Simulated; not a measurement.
# Ta3Si3N: a trial structure relaxed, part 4 of 4

The task: take a trial cell of Ta3Si3N to zero force and stress.

DFT PBE, scalar-relativistic, plane waves, PAW. Earlier steps stand in the parts before.

## (8) Summary of results

This closing draws on all 4 parts. Changes of volume or cell count from the first structure of part 1.

| quantity | value |
| --- | --- |
| symmetry at the end (tolerance 0.05 Å) | space group Pm-3m (No. 221) |
| conventional cell | a = 4.974 Å, b = 4.974 Å, c = 4.974 Å, α = 90.00°, β = 90.00°, γ = 90.00° |
| volume | 17.57 Å³/atom |
| energy over the elements (uncorrected; H, N, O, F and Cl as molecules) | +1.04 eV/atom |
| gap on the mesh | none (metal) |

In words: The space group Pm-3m (No. 221) is kept, and the volume per atom grows by 33.0 % from the first guess. The formation energy is positive, so the separate elements lie lower. No finished test with a distortion of lower symmetry is shown, so the end may be a saddle point. The runs treat Ta without spin-orbit coupling. Other magnetic orders were not searched.

Run times: 6 of the runs behind this (inputs of 7 atoms) took 1.8 to 33 s of wall time each (median 9.1 s), on one thread of Arm Neoverse V2. Of these: PBE single point (3 runs), 1.8 to 11 s each; PBE cell relaxation (2 runs), 18 to 33 s each. Each time covers all that its run computed. The hosts were shared, and the program was a development build.
